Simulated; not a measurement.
# C₂H₁₁GaOSi: single points with varied inputs, part 2 of 2

Gaussian basis; the settings change from run to run. The steps go on from the part before.

## Step 8: r2SCAN0/def2-mTZVP

Set apart from the defaults: multiplicity 3.

Input file in.yaml:

```yaml
crystal:
  periodic: [false, false, false]
  atoms:
    - {symbol: C, position_ang: [-0.755726, -2.024967, -0.906133]}
    - {symbol: Ga, position_ang: [0.482461, -0.773191, -0.007234]}
    - {symbol: C, position_ang: [1.969699, 0.067019, -1.018297]}
    - {symbol: O, position_ang: [-0.784867, 1.038643, 0.096615]}
    - {symbol: Si, position_ang: [-1.119826, 1.619871, 1.639841]}
    - {symbol: H, position_ang: [-0.316462, -3.025964, -0.951121]}
    - {symbol: H, position_ang: [-0.968592, -1.713887, -1.931742]}
    - {symbol: H, position_ang: [-1.701570, -2.107014, -0.366256]}
    - {symbol: H, position_ang: [0.582213, -0.808445, 1.582763]}
    - {symbol: H, position_ang: [2.391247, 0.927281, -0.492236]}
    - {symbol: H, position_ang: [2.781904, -0.651751, -1.161236]}
    - {symbol: H, position_ang: [1.652815, 0.387355, -2.015370]}
    - {symbol: H, position_ang: [-0.540426, 1.681832, -0.573380]}
    - {symbol: H, position_ang: [0.128234, 1.958203, 2.360022]}
    - {symbol: H, position_ang: [-1.942102, 2.845371, 1.466349]}
    - {symbol: H, position_ang: [-1.882004, 0.557245, 2.321718]}
basis:
  gaussian: {orbitals: def2-mTZVP}
magnetization: {spin_polarized: true, initial_magnetization: 2}
hamiltonian: {xc: {name: r2SCAN0}}
```

On the command line:

```bash
$ dft run in.yaml --threads 4 --pin off --events-out ev --progress --plain --max-ram 11315MiB
```

What it wrote:

```text
Functional definition: r2SCAN0
  name "r2SCAN0"
  cite "Bursch, Neugebauer, Ehlert & Grimme, J. Chem. Phys. 156, 134105 (2022) doi:10.1063/5.0086040"
  cite "Furness, Kaplan, Ning, Perdew & Sun, J. Phys. Chem. Lett. 11, 8208 (2020) doi:10.1021/acs.jpclett.0c02405"
  cite "Furness, Kaplan, Ning, Perdew & Sun, J. Phys. Chem. Lett. 11, 9248 (2020) doi:10.1021/acs.jpclett.0c03077"
  parent r2scan
  parameter a = 0.25
  parameter k0 = 0.174
  parameter k1 = 0.065
  parameter a1 = 4.9479
  exchange = (1 - a)*r2scan_x(k0 = k0, k1 = k1, a1 = a1) + a*exact_x
  correlation = r2scan_c
1473 factors; integrals over basis functions are off by at most 1.1e-3 eV
mean field evaluation 1: about -64533.9930 eV, gradient 5.8e1 eV
mean field evaluation 2: about -64511.0381 eV, gradient 9.0e1 eV
mean field evaluation 4: about -64547.4725 eV, gradient 4.7e0 eV
mean field evaluation 8: about -64547.7148 eV, gradient 8.7e-1 eV
mean field evaluation 16: about -64547.7073 eV, gradient 2.7e0 eV
mean field evaluation 32: about -64547.8329 eV, gradient 6.9e-5 eV
mean field evaluation 64: about -64547.8007 eV, gradient 1.7e0 eV
mean field -64547.83285105 eV, -2372.0891051834 hartree, gradient 7.5e-6 eV, S^2 2.016463; 4 other end points of the search recorded, 0 dependent functions left out
reference -64547.83286725 eV, -2372.0891057790 hartree; 39, 37 occupied and 114, 116 virtual orbitals, 1473 factors
Total energy: -64547.83286725 eV, -2372.0891057790 hartree
```

Run time: 75 s. Hardware: 4 threads of Arm Neoverse N1, shared host; peak memory 0.81 GiB.

⟨S²⟩ 2.016.

## Step 9: CAM-B3LYP/def2-SVP

Set apart from the defaults: multiplicity 3, a grid of angular degree 23, D3(BJ) dispersion.

Edit in.yaml of step 8 so:

```diff
@@ -20,4 +20,4 @@
 basis:
-  gaussian: {orbitals: def2-mTZVP}
+  gaussian: {orbitals: def2-SVP, final_grid: {core_spheres: 8, valence_spheres: 7, degree: 23}}
 magnetization: {spin_polarized: true, initial_magnetization: 2}
-hamiltonian: {xc: {name: r2SCAN0}}
+hamiltonian: {xc: {name: CAM-B3LYP}, dispersion: d3bj}
```

The command is unchanged.

What it wrote:

```text
Functional definition: CAM-B3LYP
  name "CAM-B3LYP"
  cite "Yanai, Tew & Handy, Chem. Phys. Lett. 393, 51 (2004) doi:10.1016/j.cplett.2004.06.011"
  cite "Iikura, Tsuneda, Yanai & Hirao, J. Chem. Phys. 115, 3540 (2001) doi:10.1063/1.1383587"
  cite "Becke, Phys. Rev. A 38, 3098 (1988) doi:10.1103/PhysRevA.38.3098"
  cite "Lee, Yang & Parr, Phys. Rev. B 37, 785 (1988) doi:10.1103/PhysRevB.37.785"
  cite "Vosko, Wilk & Nusair, Can. J. Phys. 58, 1200 (1980) doi:10.1139/p80-159"
  parameter alpha = 0.19
  parameter beta = 0.46
  parameter omega = 0.33/bohr
  parameter ac = 0.81
  # Exact exchange under (alpha + beta erf(omega r))/r, Becke's under what is left of 1/r.
  exchange = (1 - alpha - beta)*b88_x + beta*b88_x_sr(omega) + alpha*exact_x + beta*exact_x_lr(omega)
  correlation = (1 - ac)*vwn5_c + ac*lyp_c
1477 factors; integrals over basis functions are off by at most 1.4e-3 eV
477 factors; integrals over basis functions are off by at most 8.3e-6 eV
mean field evaluation 1: about -64529.2132 eV, gradient 4.9e1 eV
mean field evaluation 2: about -64514.2334 eV, gradient 7.5e1 eV
mean field evaluation 4: about -64539.1010 eV, gradient 4.5e0 eV
mean field evaluation 8: about -64539.4508 eV, gradient 7.9e-1 eV
mean field evaluation 16: about -64539.5236 eV, gradient 1.5e-1 eV
mean field evaluation 32: about -64539.5931 eV, gradient 9.8e-2 eV
mean field evaluation 64: about -64539.0620 eV, gradient 4.3e0 eV
mean field -64539.59409806 eV, -2371.7863365955 hartree, gradient 9.4e-6 eV, S^2 2.009800; 4 other end points of the search recorded, 0 dependent functions left out
reference -64539.59426225 eV, -2371.7863426296 hartree; 39, 37 occupied and 108, 110 virtual orbitals, 1477 factors
Total energy: -64539.87804406 eV, -2371.7967714188 hartree
```

It took 27 s on 4 threads of Arm Neoverse N1, shared host; peak memory 0.8 GiB.

⟨S²⟩ 2.010.

## Step 10: MP2/cc-pVTZ

This run has a grid of angular degree 23, correlated electrons set to all, high accuracy.

Edit in.yaml of step 9 so:

```diff
@@ -20,4 +20,6 @@
 basis:
-  gaussian: {orbitals: def2-SVP, final_grid: {core_spheres: 8, valence_spheres: 7, degree: 23}}
-magnetization: {spin_polarized: true, initial_magnetization: 2}
-hamiltonian: {xc: {name: CAM-B3LYP}, dispersion: d3bj}
+  gaussian: {orbitals: cc-pVTZ, final_grid: {core_spheres: 8, valence_spheres: 7, degree: 23}}
+hamiltonian: {xc: {name: HF}}
+correlation: {method: mp2, electrons: all}
+accuracy: high
+output: {forces: true}
```

Same command.

What it wrote:

```text
Functional definition: HF
  name "HF"
  cite "Fock, Z. Phys. 61, 126 (1930) doi:10.1007/BF01340294"
  parent pbe
  exchange = exact_x
  correlation = 0
5835 factors; integrals over basis functions are off by at most 2.0e-8 eV
mean field evaluation 1: about -64467.4806 eV, gradient 4.6e1 eV
mean field evaluation 2: about -64467.6919 eV, gradient 4.7e1 eV
mean field evaluation 4: about -64472.8028 eV, gradient 4.6e0 eV
mean field evaluation 8: about -64472.8748 eV, gradient 2.3e-1 eV
mean field evaluation 16: about -64472.8754 eV, gradient 1.5e-7 eV
mean field -64472.87536680 eV, -2369.3344684455 hartree, gradient 1.3e-8 eV, S^2 0.000000; 0 other end points of the search recorded, 0 dependent functions left out
reference -64472.87536680 eV, -2369.3344684455 hartree; 38, 38 occupied and 283, 283 virtual orbitals, 5835 factors
second order -29.58912154 eV of doubles, -0.00000000 eV of singles
the calculation of the forces begins
Total energy: -64502.46448834 eV, -2370.4218486057 hartree
Atom 0 at    -0.755726    -2.024967    -0.906133 Å, force     0.107201     0.079853     0.057365 eV/Å
Atom 1 at     0.482461    -0.773191    -0.007234 Å, force    -0.142828     0.227913    -0.080234 eV/Å
Atom 2 at     1.969699     0.067019    -1.018297 Å, force    -0.093726    -0.087311     0.062201 eV/Å
Atom 3 at    -0.784867     1.038643     0.096615 Å, force     0.229929    -0.350062    -0.188108 eV/Å
Atom 4 at    -1.119826     1.619871     1.639841 Å, force    -0.095578     0.190756     0.357383 eV/Å
Atom 5 at    -0.316462    -3.025964    -0.951121 Å, force    -0.110692     0.209131     0.007967 eV/Å
Atom 6 at    -0.968592    -1.713887    -1.931742 Å, force     0.039531    -0.075690     0.236422 eV/Å
Atom 7 at    -1.701570    -2.107014    -0.366256 Å, force     0.205532     0.013091    -0.126906 eV/Å
Atom 8 at     0.582213    -0.808445     1.582763 Å, force    -0.008462    -0.002257    -0.299519 eV/Å
Atom 9 at     2.391247     0.927281    -0.492236 Å, force    -0.098689    -0.188299    -0.126345 eV/Å
Atom 10 at     2.781904    -0.651751    -1.161236 Å, force    -0.162426     0.160828     0.032600 eV/Å
Atom 11 at     1.652815     0.387355    -2.015370 Å, force     0.073646    -0.061541     0.237699 eV/Å
Atom 12 at    -0.540426     1.681832    -0.573380 Å, force     0.007217    -0.025494     0.019210 eV/Å
Atom 13 at     0.128234     1.958203     2.360022 Å, force    -0.195706    -0.059887    -0.113940 eV/Å
Atom 14 at    -1.942102     2.845371     1.466349 Å, force     0.119407    -0.189029     0.039893 eV/Å
Atom 15 at    -1.882004     0.557245     2.321718 Å, force     0.125644     0.157998    -0.115689 eV/Å
Dipole moment:    -0.219218     0.589261    -0.020408 e Å
```

Run time: 3.9 min. Hardware: 4 threads of Arm Neoverse N1, shared host; peak memory 3.8 GiB.

Largest force 0.459 eV/Å, dipole 3.02 D.

## Step 11: All runs side by side

| level | charge | multiplicity | geometry | functions | energy (eV) | time |
| --- | --- | --- | --- | --- | --- | --- |
| MP2/def2-TZVP | 0 | 1 | relaxed, point charge | 244 | -64493.628 | 12 s |
| revPBE0/cc-pVTZ-DK | 1 | 2 | relaxed | 321 | -65080.226 | 68 s |
| B3LYP5/aug-cc-pVTZ | 0 | 1 | relaxed | 500 | -64554.776 | 50 s |
| revPBE0/6-31G | 0 | 1 | relaxed | 91 | -64538.073 | 12 s |
| wB97X-V/x2c-TZVPPall | 0 | 1 | relaxed | 337 | -65088.695 | 24 s |
| LC-wPBE/def2-TZVPP | 0 | 1 | scaled | 337 | -64547.012 | 12 s |
| r2SCAN0/def2-mTZVP | 0 | 3 | relaxed | 153 | -64547.833 | 75 s |
| CAM-B3LYP/def2-SVP | 0 | 3 | relaxed | 147 | -64539.878 | 27 s |
| MP2/cc-pVTZ | 0 | 1 | relaxed | 321 | -64502.464 | 3.9 min |

## Step 12: Summary of results

The summary covers parts 1 to 2.

```
                                         quantity                 value
                                             runs                     9
                                         quickest   revPBE0/6-31G, 12 s
                                          slowest  MP2/cc-pVTZ, 3.9 min
spread of total energies, same state and geometry              586.2 eV
                  dipole, same state and geometry        2.93 to 3.61 D
```

In words: MP2/cc-pVTZ took 20 times as long as revPBE0/6-31G. The jobs differ in tasks and options as well as level. The totals spread over 586 eV; they can't be compared across methods or bases. Some of these runs are scalar-relativistic and others not, which shifts the totals of all-electron atoms past neon by eV; core potentials, where a basis has them, take the core out of the total altogether. At the PBE0-D4/def2-TZVP geometry and in the same state, runs without warnings or point charges leave forces up to 2.24 eV/Å (revPBE0/6-31G), against 2.3 eV/Å where the atoms were moved. At that geometry and state the dipole changes by 23 % between the lowest and highest value.
